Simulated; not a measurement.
Debugging a band structure of LuRu3C, space group Pm-3m (the DFT code, driven from Python).

`bands.py`
```python
'''Band structure of LuRu3C.'''

import dft as az
import numpy as np

crystal = (
    az.Lattice.of([4.10245, 0.0, 0.0], [0.0, 4.10245, 0.0], [0.0, 0.0, 4.10245])
    .atom('Lu', [0.5, 0.5, 0.5])
    .atom('Ru', [0.5, 0.0, 0.0])
    .atom('Ru', [0.0, 0.5, 0.0])
    .atom('Ru', [0.0, 0.0, 0.5])
    .atom('C', [0.0, 0.0, 0.0])
)

# high-symmetry points in fractions of the reciprocal vectors
path = [
    ('G', (0.0, 0.0, 0.0)),
    ('X', (0.0, 0.5, 0.0)),
    ('M', (0.5, 0.5, 0.0)),
    ('G', (0.0, 0.0, 0.0)),
    ('R', (0.5, 0.5, 0.5)),
    ('X', (0.0, 0.5, 0.0)),
]
base = (
    crystal.calculation()
    .functional(az.Functional.PBESOL)
    .basis(450)
    .kpoints(6, 6, 6, center='gamma')
    .occupations('Marzari-Vanderbilt', width=0.1)
    .mixing('anderson', beta=0.005, ndim=1)
    .scf(max_iterations=65)
    .band_structure([point for _, point in path], intervals=10)
    .scf(extra_bands=10)
    .band_table()
)
planned = base.session().plan(threads=1)
facts = planned.describe()
print('plan:', facts['n_bands'], 'bands,', len(facts['kpoints_frac']), 'k-points, plane waves', facts['n_pw_range'], 'grid', facts['fft_dense'])
out = planned.execute()
rep = out.report

n_atoms = len(rep['lattice']['sites'])
print('F =', round(rep['free_energy_ev'], 4), 'eV for', n_atoms, 'atoms')
print('E(sigma -> 0) =', round(rep['energy_sigma0_ev'], 4), 'eV, TS =', round(rep['entropy_ts_ev'], 5), 'eV')
print('closed by', rep['closed_by'], 'after', rep['n_iterations'], 'iterations')

fermi = rep['fermi_energy_ev']
print('levels less the Fermi level (eV) at the first k-points')
for k, levels in list(zip(rep['kpoints_frac'], rep['eigenvalues_ev']))[:6]:
    print('k = ({:.3f}, {:.3f}, {:.3f})'.format(*k))
    print('   ', ' '.join(f'{e - fermi:.3f}' for e in levels))

bands = out.band_structure()
fermi = bands.fermi_energy_ev
print(f'zero of the bands: {fermi:.3f} eV, the Fermi level found on the SCF mesh')
for spin, channel in enumerate(bands.channels):
    print('channel', spin, '- computed levels within 6 eV of the Fermi level')
    for i, (label, _) in enumerate(path):
        levels = channel.eigenvalues_ev[i * 10] - fermi
        print(f'  {label:3s}', ' '.join(f'{e:7.3f}' for e in levels if abs(e) < 6))
```

```console
$ python bands.py
plan: 49 bands, 20 k-points, plane waves [1472, 1518] grid [30, 30, 30]
Traceback (most recent call last):
  File "bands.py", line 39, in <module>
    out = planned.execute()
dft.NonConvergedError: did not converge after 65 iterations: dr2 = 2.25e-2 (threshold 1.00e-7), under the density mixer `anderson`; raise `scf.max_iter`, which need not help a stalled SCF, or adjust the mixing (`scf.mixing`) or, under a smearing, its width (`scf.occupations.width`, in either direction: another width is another result); this SCF holds its density and magnetisation to the symmetry operations that it keeps, and cannot end on a state that breaks one of them: if the state sought breaks one, re-run with `crystal.symmetry.detect: false`, without `crystal.symmetry.time_reversal: true`, on a non-collinear deck whose state breaks time reversal, with `crystal.symmetry.time_reversal: false` beside it (there exact exchange or a DFT+U term alone can polarise the run; a magnetic state wants starting moments), where the deck allows it (that run may end on another state, and need not converge either)
$ echo $?
1
```

What is wrong, and how is it mended?

The fault: the mixing step is far too small. The correction:

```diff
--- before
+++ after
@@ -29,3 +29,2 @@
     .occupations('Marzari-Vanderbilt', width=0.1)
-    .mixing('anderson', beta=0.005, ndim=1)
     .scf(max_iterations=65)
```

After the fix:

```console
$ python bands.py
plan: 49 bands, 20 k-points, plane waves [1472, 1518] grid [30, 30, 30]
F = -32308.9193 eV for 5 atoms
E(sigma -> 0) = -32308.9192 eV, TS = 0.00035 eV
closed by deck_thresholds after 8 iterations
levels less the Fermi level (eV) at the first k-points
k = (0.000, 0.000, 0.000)
    -72.207 -72.135 -72.135 -54.518 -42.631 -42.631 -42.631 -42.018 -42.018 -42.018 -42.017 -42.017 -42.017 -25.291 -25.291 -25.291 -13.379 -5.893 -4.312 -4.312 -4.312 -4.218 -4.218 -3.329 -3.329 -3.329 -3.321 -3.321 -3.321 -3.313 -2.221 -2.221 -2.221 -1.174 -1.174 -1.174 -0.408 -0.408 1.406 1.475 1.475 1.475 5.054 5.054 6.694 6.694 6.694 7.083 7.486
k = (0.000, 0.000, 0.167)
    -72.203 -72.140 -72.135 -54.518 -42.624 -42.624 -42.619 -42.031 -42.025 -42.025 -42.018 -42.017 -42.017 -25.312 -25.295 -25.295 -13.175 -5.604 -4.288 -4.288 -4.223 -4.073 -3.975 -3.620 -3.337 -3.337 -3.328 -3.328 -3.317 -3.291 -3.236 -2.326 -2.326 -1.358 -0.962 -0.962 -0.383 0.086 1.144 1.476 1.534 1.534 4.887 5.130 5.399 5.399 6.211 7.263 7.393
k = (0.000, 0.000, 0.333)
    -72.192 -72.151 -72.135 -54.519 -42.610 -42.610 -42.593 -42.060 -42.039 -42.039 -42.021 -42.017 -42.017 -25.355 -25.302 -25.302 -12.699 -5.539 -4.587 -4.247 -4.247 -4.028 -3.777 -3.458 -3.365 -3.365 -3.340 -3.340 -3.206 -3.205 -3.203 -2.441 -2.441 -1.778 -0.575 -0.575 -0.366 -0.363 0.479 1.478 1.678 1.678 4.010 4.010 4.537 4.985 5.992 7.240 7.434
k = (0.000, 0.000, -0.500)
    -72.183 -72.160 -72.135 -54.519 -42.603 -42.603 -42.579 -42.076 -42.047 -42.047 -42.022 -42.016 -42.016 -25.376 -25.305 -25.305 -12.411 -6.202 -4.229 -4.229 -3.996 -3.924 -3.728 -3.383 -3.382 -3.382 -3.345 -3.345 -3.200 -3.111 -2.824 -2.473 -2.473 -2.045 -0.900 -0.471 -0.361 -0.361 0.101 1.478 1.762 1.762 3.420 3.420 4.362 4.584 6.230 7.175 7.498
k = (0.000, 0.167, 0.167)
    -72.199 -72.141 -72.138 -54.518 -42.656 -42.618 -42.572 -42.068 -42.025 -42.025 -42.024 -42.024 -41.992 -25.321 -25.306 -25.298 -12.971 -5.336 -4.510 -4.461 -4.115 -3.958 -3.854 -3.773 -3.351 -3.341 -3.335 -3.329 -3.283 -3.282 -3.223 -2.677 -2.361 -1.362 -0.926 -0.820 -0.302 -0.116 0.885 1.149 1.878 1.960 4.346 4.722 5.121 5.222 6.406 7.023 7.069
k = (0.000, 0.167, 0.333)
    -72.189 -72.151 -72.138 -54.519 -42.671 -42.604 -42.523 -42.107 -42.041 -42.039 -42.025 -42.024 -41.976 -25.352 -25.314 -25.305 -12.492 -5.686 -4.761 -4.590 -4.418 -3.617 -3.614 -3.457 -3.358 -3.357 -3.344 -3.341 -3.215 -3.115 -2.991 -2.471 -2.387 -1.747 -0.831 -0.555 -0.539 -0.435 0.368 0.894 2.100 2.173 3.660 4.136 4.270 5.338 6.069 6.501 7.134
zero of the bands: 20.087 eV, the Fermi level found on the SCF mesh
channel 0 - computed levels within 6 eV of the Fermi level
  G    -5.893  -4.312  -4.312  -4.312  -4.218  -4.218  -3.329  -3.329  -3.329  -3.321  -3.321  -3.321  -3.313  -2.221  -2.221  -2.221  -1.174  -1.174  -1.174  -0.408  -0.408   1.406   1.475   1.475   1.475   5.054   5.054
  X    -4.229  -4.229  -3.996  -3.924  -3.728  -3.383  -3.382  -3.382  -3.345  -3.345  -3.200  -3.111  -2.824  -2.473  -2.473  -2.045  -0.900  -0.471  -0.361  -0.361   0.101   1.478   1.762   1.762   3.420   3.420   4.362   4.584
  M    -5.117  -3.412  -3.412  -3.373  -3.345  -3.345  -3.317  -3.245  -2.860  -2.339  -2.339  -2.138  -2.138  -1.976  -1.772  -1.772  -1.766  -0.760  -0.376  -0.247   0.127   2.539   2.539   2.932   3.898   4.060   4.060   5.316
  G    -5.893  -4.312  -4.312  -4.312  -4.218  -4.218  -3.329  -3.329  -3.329  -3.321  -3.321  -3.321  -3.313  -2.221  -2.221  -2.221  -1.174  -1.174  -1.174  -0.408  -0.408   1.406   1.475   1.475   1.475   5.054   5.054
  R    -4.188  -3.317  -3.317  -3.317  -3.316  -3.308  -3.308  -3.308  -2.735  -2.735  -2.735  -1.984  -1.984  -1.984  -0.515  -0.515   1.231   1.231   1.231   1.597   1.597   1.597   3.200   3.200   3.200
  X    -4.229  -4.229  -3.996  -3.924  -3.728  -3.383  -3.382  -3.382  -3.345  -3.345  -3.200  -3.111  -2.824  -2.473  -2.473  -2.045  -0.900  -0.471  -0.361  -0.361   0.101   1.478   1.762   1.762   3.420   3.420   4.362   4.584
```

Caveats:
- Absolute energies stand on the zero of these potentials, so only differences at equal settings mean something. A total without «per atom» is that of the cell as typed.
- The mesh is modest for a metal, so energies can be off by several to tens of meV an atom and pressures by half a GPa or more; differences at equal mesh fare better.
- This cell is a computed structure, which may not be the phase found in nature.
- Gaps and levels are Kohn-Sham values on a finite set of k-points, without spin-orbit coupling.
- It ran for 3 s on 1 thread of AMD EPYC 9R45 96-Core Processor (Zen 5) (shared host), peak memory 0.47 GiB.

(Lines on the test bed's own set-up are left out of the output.)
